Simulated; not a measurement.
Run this with the program's Python interface and show what comes out.

The script, `bif3.py`:
```python
"""Convergence of BiF3 with the plane-wave cutoff."""

import dft as az


def main() -> None:
    xtal = (
        az.Lattice.from_parameters(4.08934, 4.08934, 4.08934, alpha=60.0, beta=60.0, gamma=60.0)
        .atom("Bi", (0.0, 0.0, 0.0))
        .atom("F", (0.5, 0.5, 0.5))
        .atom("F", (0.25, 0.25, 0.25))
        .atom("F", (0.75, 0.75, 0.75))
    )

    job = (
        xtal.calculation()
        .functional(az.Functional.PBE)
        .occupations("fixed")
        .kpoints(density=2.3)
    )

    rows = []
    for value in [250, 300, 350, 400]:
        rep = job.basis(value).run(threads=1).report
        rows.append((value, rep["free_energy_ev"] / len(rep["lattice"]["sites"]), rep["n_iterations"], rep["n_pw"]))

    print(" cutoff (eV)   F/atom (eV)    iterations   plane waves")
    for row in rows:
        print(f"{str(row[0]):>12s}  {row[1]:12.5f}  {row[2]:12d}  {row[3]:12d}")

    # differences from the last row
    for row in rows[:-1]:
        shift = 1000 * (row[1] - rows[-1][1])
        print(f"{row[0]}: {shift:+.2f} meV/atom" + ("  (within 5 meV)" if abs(shift) < 5 else ""))


if __name__ == "__main__":
    main()
```

```console
$ python bif3.py
DeckWarning: basis.ecutwfc = 250 eV is below the records' recommended 420 eV, and the density's cutoff is lower with it unless basis.ecutrho_ratio is high enough to keep the records' density cutoff: compare with a run at a higher cutoff
DeckWarning: basis.ecutwfc = 300 eV is below the records' recommended 420 eV, and the density's cutoff is lower with it unless basis.ecutrho_ratio is high enough to keep the records' density cutoff: compare with a run at a higher cutoff
DeckWarning: basis.ecutwfc = 350 eV is below the records' recommended 420 eV, and the density's cutoff is lower with it unless basis.ecutrho_ratio is high enough to keep the records' density cutoff: compare with a run at a higher cutoff
DeckWarning: basis.ecutwfc = 400 eV is below the records' recommended 420 eV, and the density's cutoff is lower with it unless basis.ecutrho_ratio is high enough to keep the records' density cutoff: compare with a run at a higher cutoff
 cutoff (eV)   F/atom (eV)    iterations   plane waves
         250   -3703.11515             8           411
         300   -3704.98672             7           537
         350   -3705.39916             7           725
         400   -3705.47619             6           893
250: +2361.05 meV/atom
300: +489.48 meV/atom
350: +77.04 meV/atom
```
(Warnings from the package without file and line.)

Reading the output:
- Spin-orbit coupling, which matters for elements this heavy, is left out.
- The structure is a deposited one; some such entries were measured under pressure or heat, so a shift against it needn't be the functional's error alone.
- Shifts are counted from the last row, which is itself no proven limit.

(Lines on the test bed's own set-up are left out of the output.)

Run times: 5 timed runs behind this (inputs of 4 atoms) needed 0.4 to 3.1 s of wall time each (median 0.52 s), on one thread (processor not recorded). The program was a development build.
